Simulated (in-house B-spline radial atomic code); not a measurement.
**Np⁷⁺: excited configurations**

Aim: the energies of several excited configurations of Np⁷⁺ above a reference configuration, each from its own self-consistent run.

Program: in-house B-spline radial atomic code version 1. Level of theory: Dirac-Hartree-Fock, average of configuration, Fermi nucleus, basis-set limit. These are calculated values, not measurements, unless marked.

## Step 1: The atom as given

| Item | Value |
| --- | --- |
| element | neptunium (Z = 93) |
| charge | +7 |
| electrons | 86 |
| configuration | [Xe] 4f14 5d10 5f1 6s2 6p5 |
| Hamiltonian | Dirac-Coulomb |
| nucleus | Fermi, rms radius 5.744 fm |

The outer shells:

[Xe] 4f14 5d10 5f1 6s2 6p5
```
[Xe] core
4f [↑↓][↑↓][↑↓][↑↓][↑↓][↑↓][↑↓]
5d [↑↓][↑↓][↑↓][↑↓][↑↓]
5f [↑ ][  ][  ][  ][  ][  ][  ]
6s [↑↓]
6p [↑↓][↑↓][↑ ]
```

The boxes draw the filling by Hund's rule, which heavy ions in jj coupling don't follow; these runs average over all states of the configuration.

The run's settings:

```ini
Z = 93
electrons = 86.0
configuration = [Xe] 4f14 5d10 5f1 6s2 6p5
hamiltonian = dirac
method = hf
spin_polarised = False
nucleus = fermi
rms_radius = 5.743554869145866
mass_number = 237
atomic_mass = 237.04817164
speed_of_light = 137.035999084
```

This reference run was done before. Its total energy is -28836.957449 hartree, and its levels are (the highest eight at most):

```
orbital  occupation  energy (eV)  <r> (bohr)
  5p3/2           4      -321.78      0.7539
  5d3/2           4      -215.12      0.8340
  5d5/2           6      -205.76      0.8594
  6s1/2           2      -142.13       1.367
  6p1/2     1.66667      -117.89       1.469
  6p3/2     3.33333      -104.35       1.618
  5f5/2    0.428571      -97.610       1.131
  5f7/2    0.571429      -96.454       1.147
```

## Step 2: [Xe] 4f14 5d9 6s2 6p5 6g2

Changes to the settings of step 1:

```diff
@@ -2,3 +2,3 @@
 electrons = 86.0
-configuration = [Xe] 4f14 5d10 5f1 6s2 6p5
+configuration = [Xe] 4f14 5d9 6s2 6p5 6g2
 hamiltonian = dirac
```

The program writes no log. Results of the run, from its result record (rounded, main fields):

```text
{
  "status": "converged",
  "iterations": 9,
  "energy [hartree]": {"total": -28827.3620156, "kinetic": 35443.626859, "nuclear": -74143.0670842, "coulomb": 10341.0672448, "exact_exchange": -468.989035041},
  "breit [hartree]": {"gaunt": 43.73306, "retardation": -4.606253, "frequency_dependence": -1.05993},
  "qed [hartree]": {"self_energy": 35.51775, "uehling": -9.006711, "wichmann_kroll": 0.4853779},
  "total_with_corrections [hartree]": -28762.2609193,
  "orbitals [hartree, bohr; first row names the columns]": [
    ["name", "occ", "eps", "<r>"],
    ["1s1/2", 2.0, -4397.7668, 0.01344],
    ["2s1/2", 2.0, -835.65914, 0.055593],
    ["2p1/2", 2.0, -805.2807, 0.045008],
    ["2p3/2", 4.0, -656.6958, 0.055335],
    ["3s1/2", 2.0, -218.45619, 0.14467],
    ["3p1/2", 2.0, -204.66874, 0.13596],
    ["3p3/2", 4.0, -169.98285, 0.15444],
    ["3d3/2", 4.0, -148.3108, 0.13331],
    ["3d5/2", 6.0, -141.36922, 0.13876],
    ["4s1/2", 2.0, -61.249048, 0.31411],
    ["4p1/2", 2.0, -54.9692, 0.31246],
    ["4p3/2", 4.0, -45.751675, 0.34767],
    ["4d3/2", 4.0, -35.726188, 0.34454],
    ["4d5/2", 6.0, -34.024084, 0.35525],
    ["5s1/2", 2.0, -17.72823, 0.65143],
    ["5p1/2", 2.0, -15.132909, 0.67603],
    ["5p3/2", 4.0, -12.870588, 0.74704],
    ["4f5/2", 6.0, -20.817047, 0.34342],
    ["4f7/2", 8.0, -20.374838, 0.34865],
    ["5d3/2", 3.6, -8.9317047, 0.82015],
    ["5d5/2", 5.4, -8.5763566, 0.84388],
    ["6s1/2", 2.0, -5.9876724, 1.3207],
    ["6p1/2", 1.6667, -5.0432845, 1.4072],
    ["6p3/2", 3.3333, -4.4824572, 1.5401],
    ["6g7/2", 0.88889, -1.0300685, 4.4033],
    ["6g9/2", 1.1111, -1.0306133, 4.4029]
  ],
  "sum_r [bohr^k]": {"-1": 797.3948, "1": 46.07677, "2": 77.78008},
  "energy_minus_base [hartree]": 9.59543348,
  "energy_minus_base_with_corrections [hartree]": 9.60038172
}
```

Run time: 1.9 s. Hardware: 1 thread, shared host.

energy_minus_base is the energy less that of the reference run.

## Step 3: Run with [Xe] 4f14 5d9 6s2 6p5 7s1 7p1

Changes to the settings of step 2:

```diff
@@ -2,3 +2,3 @@
 electrons = 86.0
-configuration = [Xe] 4f14 5d9 6s2 6p5 6g2
+configuration = [Xe] 4f14 5d9 6s2 6p5 7s1 7p1
 hamiltonian = dirac
```

Main fields:

```text
{
  "status": "converged",
  "iterations": 9,
  "energy [hartree]": {"total": -28830.0715549, "kinetic": 35447.1780438, "nuclear": -74171.2314925, "coulomb": 10363.1265011, "exact_exchange": -469.144607396},
  "breit [hartree]": {"gaunt": 43.73783, "retardation": -4.606899, "frequency_dependence": -1.059945},
  "qed [hartree]": {"self_energy": 35.5207, "uehling": -9.007436, "wichmann_kroll": 0.4854151},
  "total_with_corrections [hartree]": -28764.9640963,
  "orbitals [hartree, bohr; first row names the columns]": [
    ["name", "occ", "eps", "<r>"],
    ["1s1/2", 2.0, -4397.4756, 0.01344],
    ["2s1/2", 2.0, -835.37861, 0.055594],
    ["2p1/2", 2.0, -804.99761, 0.045009],
    ["2p3/2", 4.0, -656.41438, 0.055336],
    ["3s1/2", 2.0, -218.18426, 0.14467],
    ["3p1/2", 2.0, -204.3952, 0.13596],
    ["3p3/2", 4.0, -169.71035, 0.15444],
    ["3d3/2", 4.0, -148.03647, 0.13331],
    ["3d5/2", 6.0, -141.09524, 0.13876],
    ["4s1/2", 2.0, -60.986981, 0.31411],
    ["4p1/2", 2.0, -54.705497, 0.31248],
    ["4p3/2", 4.0, -45.489628, 0.34771],
    ["4d3/2", 4.0, -35.46301, 0.34459],
    ["4d5/2", 6.0, -33.761397, 0.3553],
    ["5s1/2", 2.0, -17.485155, 0.65149],
    ["5p1/2", 2.0, -14.887772, 0.67628],
    ["5p3/2", 4.0, -12.628221, 0.74747],
    ["4f5/2", 6.0, -20.553402, 0.34351],
    ["4f7/2", 8.0, -20.111395, 0.34875],
    ["5d3/2", 3.6, -8.6901236, 0.82088],
    ["5d5/2", 5.4, -8.3354879, 0.84465],
    ["6s1/2", 2.0, -5.7730563, 1.3203],
    ["6p1/2", 1.6667, -4.8230265, 1.4099],
    ["6p3/2", 3.3333, -4.2657951, 1.5479],
    ["7s1/2", 1.0, -2.5522719, 2.4973],
    ["7p1/2", 0.33333, -2.2304403, 2.7197],
    ["7p3/2", 0.66667, -2.0714233, 2.9197]
  ],
  "sum_r [bohr^k]": {"-1": 797.6976, "1": 42.66168, "2": 48.64538},
  "energy_minus_base [hartree]": 6.88589409,
  "energy_minus_base_with_corrections [hartree]": 6.89720473
}
```

Run time: 1.7 s. Hardware: 1 thread, shared host.

## Step 4: Configuration [Xe] 4f14 5d10 5f1 6s2 6p3 7p1 8g1

Changes to the settings of step 3:

```diff
@@ -2,3 +2,3 @@
 electrons = 86.0
-configuration = [Xe] 4f14 5d9 6s2 6p5 7s1 7p1
+configuration = [Xe] 4f14 5d10 5f1 6s2 6p3 7p1 8g1
 hamiltonian = dirac
```

Main fields:

```text
{
  "status": "converged",
  "iterations": 9,
  "energy [hartree]": {"total": -28831.3879864, "kinetic": 35445.5426401, "nuclear": -74186.8271678, "coulomb": 10379.695466, "exact_exchange": -469.798924679},
  "breit [hartree]": {"gaunt": 43.72194, "retardation": -4.604764, "frequency_dependence": -1.058973},
  "qed [hartree]": {"self_energy": 35.51322, "uehling": -9.005973, "wichmann_kroll": 0.4853347},
  "total_with_corrections [hartree]": -28766.2994101,
  "orbitals [hartree, bohr; first row names the columns]": [
    ["name", "occ", "eps", "<r>"],
    ["1s1/2", 2.0, -4397.2738, 0.01344],
    ["2s1/2", 2.0, -835.12443, 0.055593],
    ["2p1/2", 2.0, -804.75178, 0.045008],
    ["2p3/2", 4.0, -656.16072, 0.055335],
    ["3s1/2", 2.0, -217.91485, 0.14467],
    ["3p1/2", 2.0, -204.12634, 0.13596],
    ["3p3/2", 4.0, -169.44313, 0.15445],
    ["3d3/2", 4.0, -147.77321, 0.13331],
    ["3d5/2", 6.0, -140.83171, 0.13876],
    ["4s1/2", 2.0, -60.737639, 0.31419],
    ["4p1/2", 2.0, -54.458216, 0.31257],
    ["4p3/2", 4.0, -45.246351, 0.34783],
    ["4d3/2", 4.0, -35.229146, 0.34435],
    ["4d5/2", 6.0, -33.528547, 0.35504],
    ["5s1/2", 2.0, -17.314937, 0.65478],
    ["5p1/2", 2.0, -14.747276, 0.68038],
    ["5p3/2", 4.0, -12.520933, 0.75271],
    ["4f5/2", 6.0, -20.318311, 0.34383],
    ["4f7/2", 8.0, -19.876902, 0.34909],
    ["5d3/2", 4.0, -8.595751, 0.8295],
    ["5d5/2", 6.0, -8.250579, 0.85462],
    ["5f5/2", 0.42857, -4.2391928, 1.0996],
    ["5f7/2", 0.57143, -4.1959668, 1.1137],
    ["6s1/2", 2.0, -5.7390282, 1.3388],
    ["6p1/2", 1.0, -4.896261, 1.4301],
    ["6p3/2", 2.0, -4.3726482, 1.5671],
    ["7p1/2", 0.33333, -2.3560989, 2.7253],
    ["7p3/2", 0.66667, -2.1963308, 2.9211],
    ["8g7/2", 0.44444, -0.54205205, 9.6893],
    ["8g9/2", 0.55556, -0.54227918, 9.686]
  ],
  "sum_r [bohr^k]": {"-1": 797.8653, "1": 49.02215, "2": 146.8584},
  "energy_minus_base [hartree]": 5.56946261,
  "energy_minus_base_with_corrections [hartree]": 5.56189094
}
```

It took 2 s on 1 thread, shared host.

## Step 5: Configuration [Xe] 4f13 5d9 5f1 6s2 6p5 6f1 8g1

Changes to the settings of step 4:

```diff
@@ -2,3 +2,3 @@
 electrons = 86.0
-configuration = [Xe] 4f14 5d10 5f1 6s2 6p3 7p1 8g1
+configuration = [Xe] 4f13 5d9 5f1 6s2 6p5 6f1 8g1
 hamiltonian = dirac
```

Main fields:

```text
{
  "status": "converged",
  "iterations": 24,
  "energy [hartree]": {"total": -28812.1888495, "kinetic": 35431.106087, "nuclear": -74054.033981, "coulomb": 10276.2199188, "exact_exchange": -465.480874217},
  "breit [hartree]": {"gaunt": 43.73891, "retardation": -4.608224, "frequency_dependence": -1.06068},
  "qed [hartree]": {"self_energy": 35.52407, "uehling": -9.007841, "wichmann_kroll": 0.4854388},
  "total_with_corrections [hartree]": -28747.0793612,
  "orbitals [hartree, bohr; first row names the columns]": [
    ["name", "occ", "eps", "<r>"],
    ["1s1/2", 2.0, -4398.7489, 0.01344],
    ["2s1/2", 2.0, -836.70772, 0.055596],
    ["2p1/2", 2.0, -806.31396, 0.04501],
    ["2p3/2", 4.0, -657.74492, 0.055338],
    ["3s1/2", 2.0, -219.56758, 0.14465],
    ["3p1/2", 2.0, -205.7752, 0.13595],
    ["3p3/2", 4.0, -171.0848, 0.15441],
    ["3d3/2", 4.0, -149.40707, 0.13328],
    ["3d5/2", 6.0, -142.46678, 0.13872],
    ["4s1/2", 2.0, -62.13678, 0.31333],
    ["4p1/2", 2.0, -55.849752, 0.31158],
    ["4p3/2", 4.0, -46.564007, 0.34642],
    ["4d3/2", 4.0, -36.522914, 0.34287],
    ["4d5/2", 6.0, -34.802652, 0.35341],
    ["5s1/2", 2.0, -18.113966, 0.64589],
    ["5p1/2", 2.0, -15.498091, 0.66941],
    ["5p3/2", 4.0, -13.174976, 0.73916],
    ["4f5/2", 5.5714, -21.687488, 0.34002],
    ["4f7/2", 7.4286, -21.238149, 0.34509],
    ["5d3/2", 3.6, -9.1979592, 0.8083],
    ["5d5/2", 5.4, -8.8286878, 0.83153],
    ["5f5/2", 0.42857, -4.5110965, 0.9937],
    ["5f7/2", 0.57143, -4.4535622, 1.0055],
    ["6s1/2", 2.0, -6.0756789, 1.3071],
    ["6p1/2", 1.6667, -5.1194655, 1.392],
    ["6p3/2", 3.3333, -4.5447901, 1.5249],
    ["6f5/2", 0.42857, -2.1681531, 2.5971],
    ["6f7/2", 0.57143, -2.1619019, 2.6125],
    ["8g7/2", 0.44444, -0.55163955, 9.4696],
    ["8g9/2", 0.55556, -0.55173495, 9.4698]
  ],
  "sum_r [bohr^k]": {"-1": 796.4375, "1": 49.65969, "2": 143.3328},
  "energy_minus_base [hartree]": 24.7685996,
  "energy_minus_base_with_corrections [hartree]": 24.7819398
}
```

It took 4 s on 1 thread, shared host.

Radial density 4πr²n(r) and radial functions P(r) = rR(r):

```csv
r (bohr),4πr²n,6p3/2,6f7/2,8g9/2
0.00212,59.81,0.0061,0.0000,0.0000
0.00352,97.26,0.0149,0.0000,0.0000
0.00585,133.8,0.0346,0.0000,0.0000
0.00973,144.1,0.0744,0.0000,0.0000
0.0162,127.9,0.1394,0.0001,0.0000
0.0269,149.2,0.1999,0.0008,0.0000
0.0447,179.5,0.1470,0.0042,0.0000
0.0744,145.9,-0.1192,0.0173,0.0003
0.124,173.7,-0.2620,0.0515,0.0022
0.205,106.9,0.2114,0.0876,0.0105
0.342,110.3,0.2217,0.0364,0.0377
0.568,42.65,-0.5695,-0.1133,0.0997
0.944,21.35,0.2587,-0.0486,0.1952
1.57,7.387,0.9779,0.4687,0.2317
2.61,0.8714,0.2647,0.7334,-0.0712
4.34,0.06645,0.0071,0.2202,-0.1258
7.21,0.03768,0.0000,0.0059,0.1938
12.0,0.1450,0.0000,0.0000,-0.3807
19.9,0.0001179,0.0000,0.0000,-0.0109
33.1,5.399e-13,0.0000,0.0000,0.0000
```

On the record's full grid the radial density has clear maxima near r = 0.0097, 0.045, 0.12, 0.27, 12 bohr.

X-ray form factor of the spherical density:

```
sinθ/λ (1/Å)  f (electrons)
           0         86.000
         0.1         82.329
         0.2         75.792
         0.3         68.387
         0.4         61.500
         0.6         50.497
         0.8         42.214
           1         35.766
         1.4         26.581
         1.8         20.319
         2.5         14.541
           4          9.030
           6          5.215
```

## Step 6: [Xe] 4f14 5d10 6s2 6p4 7s1 7d1

Changes to the settings of step 5:

```diff
@@ -2,3 +2,3 @@
 electrons = 86.0
-configuration = [Xe] 4f13 5d9 5f1 6s2 6p5 6f1 8g1
+configuration = [Xe] 4f14 5d10 6s2 6p4 7s1 7d1
 hamiltonian = dirac
```

Main fields:

```text
{
  "status": "converged",
  "iterations": 9,
  "energy [hartree]": {"total": -28833.2812892, "kinetic": 35448.9901242, "nuclear": -74197.524025, "coulomb": 10385.3484684, "exact_exchange": -470.095856782},
  "breit [hartree]": {"gaunt": 43.73323, "retardation": -4.606324, "frequency_dependence": -1.059266},
  "qed [hartree]": {"self_energy": 35.51747, "uehling": -9.006878, "wichmann_kroll": 0.4853825},
  "total_with_corrections [hartree]": -28768.1798683,
  "orbitals [hartree, bohr; first row names the columns]": [
    ["name", "occ", "eps", "<r>"],
    ["1s1/2", 2.0, -4397.1761, 0.01344],
    ["2s1/2", 2.0, -835.05609, 0.055594],
    ["2p1/2", 2.0, -804.67708, 0.045009],
    ["2p3/2", 4.0, -656.0919, 0.055336],
    ["3s1/2", 2.0, -217.87327, 0.14467],
    ["3p1/2", 2.0, -204.08218, 0.13597],
    ["3p3/2", 4.0, -169.4004, 0.15445],
    ["3d3/2", 4.0, -147.72624, 0.13331],
    ["3d5/2", 6.0, -140.78568, 0.13877],
    ["4s1/2", 2.0, -60.695562, 0.31416],
    ["4p1/2", 2.0, -54.414604, 0.31254],
    ["4p3/2", 4.0, -45.201389, 0.34781],
    ["4d3/2", 4.0, -35.182222, 0.34432],
    ["4d5/2", 6.0, -33.48146, 0.35502],
    ["5s1/2", 2.0, -17.267222, 0.65377],
    ["5p1/2", 2.0, -14.691541, 0.67922],
    ["5p3/2", 4.0, -12.45612, 0.75116],
    ["4f5/2", 6.0, -20.268754, 0.34381],
    ["4f7/2", 8.0, -19.827207, 0.34906],
    ["5d3/2", 4.0, -8.5086133, 0.82687],
    ["5d5/2", 6.0, -8.1600394, 0.85152],
    ["6s1/2", 2.0, -5.6629583, 1.3331],
    ["6p1/2", 1.3333, -4.7673646, 1.4272],
    ["6p3/2", 2.6667, -4.2326568, 1.5665],
    ["7s1/2", 1.0, -2.5386545, 2.506],
    ["7d3/2", 0.4, -1.6075444, 3.4907],
    ["7d5/2", 0.6, -1.5822679, 3.5509]
  ],
  "sum_r [bohr^k]": {"-1": 797.9803, "1": 42.86813, "2": 52.26927},
  "energy_minus_base [hartree]": 3.67615986,
  "energy_minus_base_with_corrections [hartree]": 3.68143269
}
```

It took 1.1 s on 1 thread, shared host.

## Step 7: Energies above the reference

| net move | configuration | energy above the reference (eV) | with Breit, QED, recoil (eV) | largest <r> (bohr) |
| --- | --- | --- | --- | --- |
| 5f, 6p → 7d, 7s | [Xe] 4f14 5d10 6s2 6p4 7s1 7d1 | 100.03 | 100.18 | 3.55 |
| 2×6p → 7p, 8g | [Xe] 4f14 5d10 5f1 6s2 6p3 7p1 8g1 | 151.55 | 151.35 | 9.69 |
| 5d, 5f → 7p, 7s | [Xe] 4f14 5d9 6s2 6p5 7s1 7p1 | 187.37 | 187.68 | 2.92 |
| 5d, 5f → 2×6g | [Xe] 4f14 5d9 6s2 6p5 6g2 | 261.11 | 261.24 | 4.40 |
| 4f, 5d → 6f, 8g | [Xe] 4f13 5d9 5f1 6s2 6p5 6f1 8g1 | 673.99 | 674.35 | 9.47 |

At the bottom stands 5f, 6p → 7d, 7s (100.03 eV), at the top 4f, 5d → 6f, 8g (673.99 eV). Koopmans' estimate of the ionisation threshold is 96.454 eV; 5 configurations exceed it by over 2 % and could autoionise. Two partly filled shells share a symmetry and can mix in the average, which may lower the energy, for: 2×6p → 7p, 8g; 5d, 5f → 7p, 7s; 4f, 5d → 6f, 8g. These are averages over configurations, without correlation, not spectroscopic levels.
